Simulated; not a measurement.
# MgBr− (singlet): correlated methods under varied settings

What do other methods and options give for MgBr− (singlet) at this geometry, and how long do they take?

The runs use an electronic-structure code, Gaussian basis; the settings change from run to run.

25 further runs of the same task are left out: 10 for a known fault of the program, 6 that didn't finish, 9 set aside as unsound or not needed. Runs told in other sessions of the task aren't counted.

### Step 1. The geometry

The geometry is a PBE0/def2-TZVPD stationary point (not a proven minimum) of the parent state, kept for this charge and spin. No spin-orbit coupling is included. The filled d shell of Br may be among the frozen orbitals whatever the setting's name suggests.

2 atoms, charge -1, spin multiplicity 1.

Atoms are counted from 1 here; the program's logs count them from 0.

Bond lengths: Br1–Mg2 2.475 Å.

### Step 2. HF/def2-SVPD

in.yaml reads:

```yaml
crystal:
  periodic: [false, false, false]
  atoms:
    - {symbol: Br, position_ang: [0.000000, 0.000000, 0.000000]}
    - {symbol: Mg, position_ang: [0.000000, 0.000000, 2.474900]}
basis:
  gaussian: {orbitals: def2-SVPD}
total_charge: -1
magnetization: {spin_polarized: true, initial_magnetization: 0}
hamiltonian: {xc: hf}
output: {forces: true, orbitals: {seedname: orbitals}}
```

On the command line:

```bash
> dft run in.yaml --threads 1 --pin off --events-out ev --progress --plain --max-ram 2393MiB
```

Log:

```text
Functional definition: HF
  name "HF"
  cite "Fock, Z. Phys. 61, 126 (1930) doi:10.1007/BF01340294"
  parent pbe
  exchange = exact_x
  correlation = 0
548 factors; integrals over basis functions are off by at most 5.3e-4 eV
mean field evaluation 1: about -75422.4070 eV, gradient 8.6e0 eV
mean field evaluation 2: about -75422.4468 eV, gradient 8.6e0 eV
mean field evaluation 4: about -75422.8148 eV, gradient 5.5e-1 eV
mean field evaluation 8: about -75422.8229 eV, gradient 2.3e-3 eV
mean field evaluation 16: about -75422.8417 eV, gradient 1.9e-2 eV
mean field evaluation 32: about -75422.7777 eV, gradient 4.6e-1 eV
mean field evaluation 64: about -75415.6631 eV, gradient 7.6e0 eV
mean field -75422.84173458 eV, -2771.7383103076 hartree, gradient 4.6e-6 eV, S^2 0.222387; 3 other end points of the search recorded, 0 dependent functions left out
the calculation of the forces begins
reference -75422.84173458 eV, -2771.7383103076 hartree; 24, 24 occupied and 38, 38 virtual orbitals, 548 factors
Total energy: -75422.84173458 eV, -2771.7383103076 hartree
Atom 0 at     0.000000     0.000000     0.000000 Å, force     0.000000    -0.000000    -0.862579 eV/Å
Atom 1 at     0.000000     0.000000     2.474900 Å, force    -0.000000     0.000000     0.862579 eV/Å
Dipole moment:     0.000000    -0.000000    -1.264680 e Å
```

Run time: 2.7 s. Hardware: 1 thread of Arm Neoverse V1, shared host.

From the report: ⟨S²⟩ of the determinant 0.222 (pure singlet: 0.00).

### Step 3. HF/aug-cc-pVDZ

in.yaml reads:

```yaml
crystal:
  periodic: [false, false, false]
  atoms:
    - {symbol: Br, position_ang: [0.000000, 0.000000, 0.000000]}
    - {symbol: Mg, position_ang: [0.000000, 0.000000, 2.474900]}
basis:
  gaussian: {orbitals: aug-cc-pVDZ}
total_charge: -1
magnetization: {spin_polarized: false}
hamiltonian: {xc: hf}
output: {orbitals: {seedname: orbitals}}
```

Same command.

Log:

```text
Functional definition: HF
  name "HF"
  cite "Fock, Z. Phys. 61, 126 (1930) doi:10.1007/BF01340294"
  parent pbe
  exchange = exact_x
  correlation = 0
656 factors; integrals over basis functions are off by at most 7.7e-4 eV
mean field evaluation 1: about -75432.1541 eV, gradient 1.0e1 eV
mean field evaluation 2: about -75432.2418 eV, gradient 1.0e1 eV
mean field evaluation 4: about -75432.6142 eV, gradient 6.8e-1 eV
mean field evaluation 8: about -75432.6218 eV, gradient 2.9e-3 eV
mean field -75432.62179905 eV, -2772.0977210475 hartree, gradient 7.1e-5 eV, S^2 0.000000; 0 other end points of the search recorded, 0 dependent functions left out
reference -75432.62179905 eV, -2772.0977210475 hartree; 24, 24 occupied and 39, 39 virtual orbitals, 656 factors
Total energy: -75432.62179905 eV, -2772.0977210475 hartree
```

Wall time 0.81 s (1 thread of Arm Neoverse V1, shared host).

### Step 4. CASCI(2,4)/STO-3G

in.yaml reads:

```yaml
crystal:
  periodic: [false, false, false]
  atoms:
    - {symbol: Br, position_ang: [0.000000, 0.000000, 0.000000]}
    - {symbol: Mg, position_ang: [0.000000, 0.000000, 2.474900]}
basis:
  gaussian: {orbitals: STO-3G}
total_charge: -1
correlation: {active_space: {window: {electrons: 2, orbitals: 4}, fixed_orbitals: true, states: [{multiplicity: 1, weights: [0.5, 1, 1]}], root: 2}}
```

The command is unchanged.

Log:

```text
Functional definition: HF
  name "HF"
  cite "Fock, Z. Phys. 61, 126 (1930) doi:10.1007/BF01340294"
  parent pbe
  exchange = exact_x
  correlation = 0
343 factors; integrals over basis functions are off by at most 9.2e-8 eV
mean field evaluation 1: about -74600.8275 eV, gradient 3.5e0 eV
mean field evaluation 2: about -74601.0114 eV, gradient 4.4e0 eV
mean field evaluation 4: about -74601.1544 eV, gradient 8.4e-2 eV
mean field evaluation 8: about -74601.1566 eV, gradient 7.0e-7 eV
mean field -74601.15659436 eV, -2741.5419383627 hartree, gradient 5.0e-6 eV, S^2 0.000000; 0 other end points of the search recorded, 0 dependent functions left out
reference -74601.15659436 eV, -2741.5419383627 hartree; 24, 24 occupied and 3, 3 virtual orbitals, 343 factors
state -74601.82171519 eV, -2741.5663811021 hartree
state -74592.28155308 eV, -2741.2157866112 hartree
state -74592.28155308 eV, -2741.2157866112 hartree
Total energy: -74592.28155308 eV, -2741.2157866112 hartree
```

Run time: 0.15 s. Hardware: 1 thread of Arm Neoverse V1, shared host.

From the report: 6 determinants; active occupations (of the averaged states) 1.18, 0.41, 0.41, 0.01.

### Step 5. BCCD(T) on RHF/def2-SVP

in.yaml reads:

```yaml
crystal:
  periodic: [false, false, false]
  atoms:
    - {symbol: Br, position_ang: [0.000000, 0.000000, 0.000000]}
    - {symbol: Mg, position_ang: [0.000000, 0.000000, 2.474900]}
basis:
  gaussian: {orbitals: def2-SVP}
total_charge: -1
magnetization: {spin_polarized: false}
correlation: {method: bccd_t, electrons: outside_noble_gas}
```

The command is unchanged.

Log, shortened:

```text
Functional definition: HF
  name "HF"
  cite "Fock, Z. Phys. 61, 126 (1930) doi:10.1007/BF01340294"
  parent pbe
[...]
450 factors; integrals over basis functions are off by at most 3.2e-4 eV
[...]
mean field -75422.60909125 eV, -2771.7297608230 hartree, gradient 6.4e-6 eV, S^2 0.000000; 0 other end points of the search recorded, 0 dependent functions left out; unrestricted orbitals would lower it
19 core orbitals not correlated: weight in the atoms' cores, before any rotation towards them, 1.000 or more for the frozen orbitals, at most 0.000 for the correlated occupied ones
reference -75422.60909125 eV, -2771.7297608230 hartree; 5, 5 occupied and 26, 26 virtual orbitals, 450 factors
second order -4.12047492 eV of doubles, -0.00000000 eV of singles
cycle   1  -4.52133907 eV  change   -4.0e-1 eV  update   7.2e-2
[...]
cycle   9  -4.69481291 eV  change   -7.3e-6 eV  update   7.3e-6
perturbative correction -0.09963855 eV, -0.0036616492 hartree
Total energy: -75427.40354271 eV, -2771.9059536644 hartree
```

Wall time 0.66 s (1 thread of Arm Neoverse V1, shared host).

From the report: correlation -4.7945 eV; largest double amplitude 0.15.

### Step 6. BCCD on RHF/def2-mTZVP

in.yaml reads:

```yaml
crystal:
  periodic: [false, false, false]
  atoms:
    - {symbol: Br, position_ang: [0.000000, 0.000000, 0.000000]}
    - {symbol: Mg, position_ang: [0.000000, 0.000000, 2.474900]}
basis:
  gaussian: {orbitals: def2-mTZVP}
total_charge: -1
magnetization: {spin_polarized: false}
correlation: {method: bccd, electrons: outside_noble_gas}
output: {forces: true}
```

Launched as before.

Log, shortened:

```text
Functional definition: HF
  name "HF"
  cite "Fock, Z. Phys. 61, 126 (1930) doi:10.1007/BF01340294"
  parent pbe
[...]
465 factors; integrals over basis functions are off by at most 3.0e-4 eV
[...]
mean field -75432.72165726 eV, -2772.1013907692 hartree, gradient 9.2e-6 eV, S^2 0.000000; 0 other end points of the search recorded, 0 dependent functions left out
19 core orbitals not correlated: weight in the atoms' cores, before any rotation towards them, 1.000 or more for the frozen orbitals, at most 0.000 for the correlated occupied ones
reference -75432.72165726 eV, -2772.1013907692 hartree; 5, 5 occupied and 26, 26 virtual orbitals, 465 factors
second order -4.10243966 eV of doubles, -0.00000000 eV of singles
cycle   1  -4.41017873 eV  change   -3.1e-1 eV  update   4.8e-2
[...]
cycle   8  -4.51417284 eV  change    9.9e-7 eV  update   3.0e-6
[...]
Total energy: -75437.23583011 eV, -2772.2672835614 hartree
Atom 0 at     0.000000     0.000000     0.000000 Å, force    -0.000000     0.000000    -1.001104 eV/Å
Atom 1 at     0.000000     0.000000     2.474900 Å, force    -0.000000    -0.000000     1.001103 eV/Å
Dipole moment:    -0.000000     0.000000    -0.475634 e Å
```

Run time: 1.1 s. Hardware: 1 thread of Arm Neoverse V1, shared host.

From the report: correlation -4.5142 eV; largest double amplitude 0.08.

### Step 7. CCSD(T) on RHF/aug-cc-pVDZ

in.yaml reads:

```yaml
crystal:
  periodic: [false, false, false]
  atoms:
    - {symbol: Br, position_ang: [0.000000, 0.000000, 0.000000]}
    - {symbol: Mg, position_ang: [0.000000, 0.000000, 2.474900]}
basis:
  gaussian: {orbitals: aug-cc-pVDZ}
total_charge: -1
magnetization: {spin_polarized: false}
correlation: {method: ccsd_t, electrons: outside_noble_gas}
scf: {omitted_lower_state_checks: [cluster_reference]}
```

Same command.

Log, shortened:

```text
Functional definition: HF
  name "HF"
  cite "Fock, Z. Phys. 61, 126 (1930) doi:10.1007/BF01340294"
  parent pbe
[...]
656 factors; integrals over basis functions are off by at most 7.7e-4 eV
[...]
mean field -75432.62179905 eV, -2772.0977210475 hartree, gradient 4.7e-6 eV, S^2 0.000000; 0 other end points of the search recorded, 0 dependent functions left out; unrestricted orbitals would lower it
19 core orbitals not correlated: weight in the atoms' cores, before any rotation towards them, 1.000 or more for the frozen orbitals, at most 0.000 for the correlated occupied ones
reference -75432.62179905 eV, -2772.0977210475 hartree; 5, 5 occupied and 39, 39 virtual orbitals, 656 factors
second order -4.31109018 eV of doubles, -0.00000000 eV of singles
cycle   1  -4.68407526 eV  change   -3.7e-1 eV  update   7.5e-2
[...]
cycle  10  -4.86796174 eV  change    8.6e-6 eV  update   8.8e-6
perturbative correction -0.13137067 eV, -0.0048277832 hartree
Total energy: -75437.62113146 eV, -2772.2814431252 hartree
Checks for a lower state left out: cluster_reference
```

Wall time 1.2 s (1 thread of Arm Neoverse V1, shared host).

From the report: correlation -4.9993 eV; T1 0.016; largest double amplitude 0.12.

### Step 8. HF/def2-SVP

in.yaml reads:

```yaml
crystal:
  periodic: [false, false, false]
  atoms:
    - {symbol: Br, position_ang: [0.000000, 0.000000, 0.000000]}
    - {symbol: Mg, position_ang: [0.000000, 0.000000, 2.474900]}
basis:
  gaussian: {orbitals: def2-SVP}
total_charge: -1
magnetization: {spin_polarized: true, initial_magnetization: 0}
hamiltonian: {xc: hf}
output: {forces: true, orbitals: {seedname: orbitals}}
```

Same command.

Log, shortened:

```text
Functional definition: HF
  name "HF"
  cite "Fock, Z. Phys. 61, 126 (1930) doi:10.1007/BF01340294"
  parent pbe
[...]
450 factors; integrals over basis functions are off by at most 3.2e-4 eV
[...]
mean field -75422.62298688 eV, -2771.7302714778 hartree, gradient 5.4e-6 eV, S^2 0.185922; 4 other end points of the search recorded, 0 dependent functions left out
[...]
reference -75422.62298688 eV, -2771.7302714778 hartree; 24, 24 occupied and 26, 26 virtual orbitals, 450 factors
Total energy: -75422.62298688 eV, -2771.7302714778 hartree
Atom 0 at     0.000000     0.000000     0.000000 Å, force     0.000000     0.000000    -0.695299 eV/Å
Atom 1 at     0.000000     0.000000     2.474900 Å, force    -0.000000    -0.000000     0.695299 eV/Å
Dipole moment:     0.000000     0.000000    -1.317520 e Å
```

Wall time 1.6 s (1 thread of Arm Neoverse V1, shared host).

From the report: ⟨S²⟩ of the determinant 0.186 (pure singlet: 0.00).

### Step 9. BCCD(T) on RHF/6-31G

in.yaml reads:

```yaml
crystal:
  periodic: [false, false, false]
  atoms:
    - {symbol: Br, position_ang: [0.000000, 0.000000, 0.000000]}
    - {symbol: Mg, position_ang: [0.000000, 0.000000, 2.474900]}
basis:
  gaussian: {orbitals: 6-31G}
total_charge: -1
magnetization: {spin_polarized: false}
correlation: {method: bccd_t, electrons: all}
accuracy: high
```

The command is unchanged.

Log, shortened:

```text
Functional definition: HF
  name "HF"
  cite "Fock, Z. Phys. 61, 126 (1930) doi:10.1007/BF01340294"
  parent pbe
[...]
665 factors; integrals over basis functions are off by at most 4.2e-9 eV
[...]
mean field -75422.90431975 eV, -2771.7406102702 hartree, gradient 2.4e-8 eV, S^2 0.000000; 0 other end points of the search recorded, 0 dependent functions left out; unrestricted orbitals would lower it
[...]
reference -75422.90431975 eV, -2771.7406102702 hartree; 24, 24 occupied and 18, 18 virtual orbitals, 665 factors
second order -6.68182553 eV of doubles, -0.00000000 eV of singles
cycle   1  -6.46413136 eV  change    2.2e-1 eV  update   7.9e-2
[...]
cycle  20  -6.71155436 eV  change    3.0e-9 eV  update   3.8e-9
perturbative correction -0.08755779 eV, -0.0032176894 hartree
Total energy: -75429.70343190 eV, -2771.9904730330 hartree
```

Run time: 2.8 s. Hardware: 1 thread of Arm Neoverse V1, shared host.

From the report: correlation -6.7991 eV; largest double amplitude 0.13.

### Step 10. MP2 on UHF/cc-pVDZ

in.yaml reads:

```yaml
crystal:
  periodic: [false, false, false]
  atoms:
    - {symbol: Br, position_ang: [0.000000, 0.000000, 0.000000]}
    - {symbol: Mg, position_ang: [0.000000, 0.000000, 2.474900]}
basis:
  gaussian: {orbitals: cc-pVDZ}
total_charge: -1
magnetization: {spin_polarized: true, initial_magnetization: 0}
correlation: {method: mp2, electrons: valence}
```

Launched as before.

Log, shortened:

```text
Functional definition: HF
  name "HF"
  cite "Fock, Z. Phys. 61, 126 (1930) doi:10.1007/BF01340294"
  parent pbe
[...]
479 factors; integrals over basis functions are off by at most 7.5e-4 eV
[...]
mean field -75432.33798315 eV, -2772.0872910058 hartree, gradient 2.7e-6 eV, S^2 0.127809; 4 other end points of the search recorded, 0 dependent functions left out
10 core orbitals not correlated: weight in the atoms' cores, before any rotation towards them, 1.000 or more for the frozen orbitals, at most 0.000 for the correlated occupied ones
reference -75432.33798315 eV, -2772.0872910058 hartree; 14, 14 occupied and 21, 21 virtual orbitals, 479 factors
second order -4.36956257 eV of doubles, -0.00000000 eV of singles
Total energy: -75436.70754572 eV, -2772.2478694683 hartree
```

Run time: 1.3 s. Hardware: 1 thread of Arm Neoverse V1, shared host.

From the report: ⟨S²⟩ of the determinant 0.128 (pure singlet: 0.00).

### Step 11. All runs side by side

```
                                           level         correlated  functions  energy (eV)    time
                                    HF/def2-SVPD                            62  -75422.8417   2.7 s
                                  HF/aug-cc-pVDZ                            63  -75432.6218  0.81 s
CASCI(2,4)/STO-3G (excited root 2 of an average)                            27  -74592.2816  0.15 s
                         BCCD(T) on RHF/def2-SVP  outside noble gas         50  -75427.4035  0.66 s
                          BCCD on RHF/def2-mTZVP  outside noble gas         50  -75437.2358   1.1 s
                      CCSD(T) on RHF/aug-cc-pVDZ  outside noble gas         63  -75437.6211   1.2 s
                                     HF/def2-SVP                            50  -75422.6230   1.6 s
                            BCCD(T) on RHF/6-31G                all         42  -75429.7034   2.8 s
                              MP2 on UHF/cc-pVDZ            valence         45  -75436.7075   1.3 s
```

### Step 12. What came out

| quantity | value |
| --- | --- |
| runs | 9 |
| quickest | CASCI(2,4)/STO-3G (excited root 2 of an average), 0.15 s |
| slowest | BCCD(T) on RHF/6-31G, 2.8 s |

**Reading.** Total energies in different bases, with other cores or another treatment of relativity can't be set against each other. «valence» and «outside noble gas» are the program's key words; the logs give how many orbitals each freezes, and for Ga to Kr the 3d shell needn't follow the word's plain sense. BCCD(T) on RHF/6-31G took 19 times as long as CASCI(2,4)/STO-3G (excited root 2 of an average); the jobs differ in more than the method.
